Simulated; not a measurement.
**LaTaN2O: the band gap up the ladder of functionals**

An exercise on one series of results from a longer session: the logs are not shown, and one member is left open.

Program: an electronic-structure code. PAW datasets, plane waves. Calculated at 0 K for a non-magnetic cell.

## The system as given

The cell was relaxed beforehand with r2SCAN.

Space group Fmmm (No. 69), orthorhombic; conventional cell a = 7.910 Å, b = 8.031 Å, c = 8.268 Å, 13.13 Å³ an atom. La has 6 N at 2.53–2.82 Å and 2 O at 2.60 Å; Ta has 2 O at 2.04 Å and 4 N at 2.06–2.07 Å; N has 2 Ta at 2.07 Å and 4 La at 2.82 Å; N has 2 Ta at 2.06 Å and 2 La at 2.53 Å; O has 2 Ta at 2.04 Å and 2 La at 2.60 Å.

Structure file:

```cif
data_structure
_symmetry_space_group_name_H-M 'Fmmm'
_symmetry_Int_Tables_number 69
_cell_length_a 7.9103
_cell_length_b 8.0311
_cell_length_c 8.2681
_cell_angle_alpha 90.000
_cell_angle_beta 90.000
_cell_angle_gamma 90.000
_cell_volume 525.26
loop_
_atom_site_label
_atom_site_type_symbol
_atom_site_symmetry_multiplicity
_atom_site_Wyckoff_symbol
_atom_site_fract_x
_atom_site_fract_y
_atom_site_fract_z
_atom_site_occupancy
La1 La 8 i 0.00000 0.00000 0.25407 1
Ta1 Ta 8 e 0.25000 0.25000 0.00000 1
N1 N 8 f 0.25000 0.25000 0.25000 1
N2 N 8 g 0.30984 0.00000 0.00000 1
O1 O 8 h 0.50000 0.68974 0.00000 1
```

The first run:

File input.yaml:

```yaml
crystal:
  lattice:
    - [3.9551421909, -4.0155355829, -0.0122179955]
    - [3.9551421909, 4.0155355829, -0.0122179955]
    - [-3.9422786607, 0.0, 4.146268147]
  atoms:
    - { symbol: La, position: [0.2540572577, 0.2540572577, 0.5081232842] }
    - { symbol: La, position: [0.7459427423, 0.7459427423, 0.4918767158] }
    - { symbol: Ta, position: [0.0, 0.5, 0.0] }
    - { symbol: Ta, position: [0.5, 0.0, 0.0] }
    - { symbol: "N", position: [0.2499497603, 0.7500502397, 0.5] }
    - { symbol: "N", position: [0.3098717823, 0.3098717823, 7.92094e-05] }
    - { symbol: "N", position: [0.7500502397, 0.2499497603, 0.5] }
    - { symbol: "N", position: [0.6901282177, 0.6901282177, 0.9999207906] }
    - { symbol: O, position: [0.8102635847, 0.1897364153, 0.0] }
    - { symbol: O, position: [0.1897364153, 0.8102635847, 0.0] }
kpoints:
  mp_grid: { grid: [6, 6, 6] }
  band_path:
    path:
      - [[0.0, 0.0, 0.0], [-0.5, 0.5, -1.105122467346e-18], [-0.2637090506928, 0.7362909493072, -0.2362854014935]]
      - [[0.2637090506928, 0.2637090506928, 0.2362971407371], [-3.521290605445e-17, 3.552141023578e-17, 0.4999999998739], [-0.2718214003922, 0.2718214003922, 0.4999999998739]]
      - [[0.2718214003922, 0.7281785996078, -0.4999882606302], [0.5, 0.5, -0.4999882606302], [0.5, 0.5, -0.2581396261756]]
      - [[-0.5, 0.5, 0.2581513654192], [-0.5, 0.5, -1.105122467346e-18]]
      - [[0.5, 0.5, -0.4999882606302], [0.0, 0.0, 0.0], [-3.521290605445e-17, 3.552141023578e-17, 0.4999999998739]]
      - [[0.0, 0.0, 0.0], [-5.053996591627e-17, 0.5, 5.869621810827e-06]]
    npoints: 10
hamiltonian:
  xc: pbe
scf:
  occupations: { method: fermi_dirac, width: 0.02 }
  n_extra_bands: 6
output:
  forces: true
  stress: true
  eigenvalues: true
  write_density: true
  write_potential: true
  elf: true
  volumetric_format: npy
```

Started as:

```console
> dft run input.yaml --threads 8 --pin off --max-ram 20275MiB --backend cpu --events-out ev --progress --plain --runs-dir out
```

Steps of the session up to this table: PBE band path; Single point with r2SCAN; HSE06; PBE+SOC at the same geometry; PBE0 at the same geometry; Single point with LDA; Single point with DDH-PBE0; Single point with LC-ωPBE.

One of the session's tables, all rows but one given; the rest of the session is left out.

| level | gap (eV) |
| --- | --- |
| PBE | 0.68 |
| r2SCAN | 1.00 |
| HSE06 | 1.63 |
| PBE+SOC | 0.67 |
| PBE0 | ? |
| LDA | 0.55 |
| DDH-PBE0 | 1.23 |
| LC-ωPBE | 6.25 |

Q: Estimate the row for PBE0 from the others.

As computed: gap (eV): 2.33. In the column «gap (eV)» it lies between HSE06 (1.63) and LC-ωPBE (6.25).

Meshes: PBE 6×6×6, r2SCAN 6×6×6, HSE06 4×4×4, PBE+SOC 6×6×6, PBE0 4×4×4, LDA 6×6×6, DDH-PBE0 4×4×4, LC-ωPBE 4×4×4.

The gap runs from 0.55 eV (LDA) to 6.25 eV (LC-ωPBE). PBE reaches 42 % of the HSE06 value, and r2SCAN 61 %. PBE0 lies 0.70 eV above HSE06, which differs from it by screening the long-range exchange.

Limits of these values: Warnings in the runs' records: stress scf threshold loose, stress exchange threshold loose.

Run times: 8 timed runs behind this (inputs of 10 atoms) needed 5.8 s to 4.8 min of wall time each (median 75 s), on 8 threads of Arm Neoverse V1. Of these: LDA single point, 5.8 s; PBE band structure, 8.7 s; r2SCAN single point, 11 s; LC-wPBE single point, 92 s; PBE0 single point, 2 min; HSE06 single point, 2 min. This isn't a like-for-like benchmark. The hosts were shared, so the times are rough. The program was a development build.
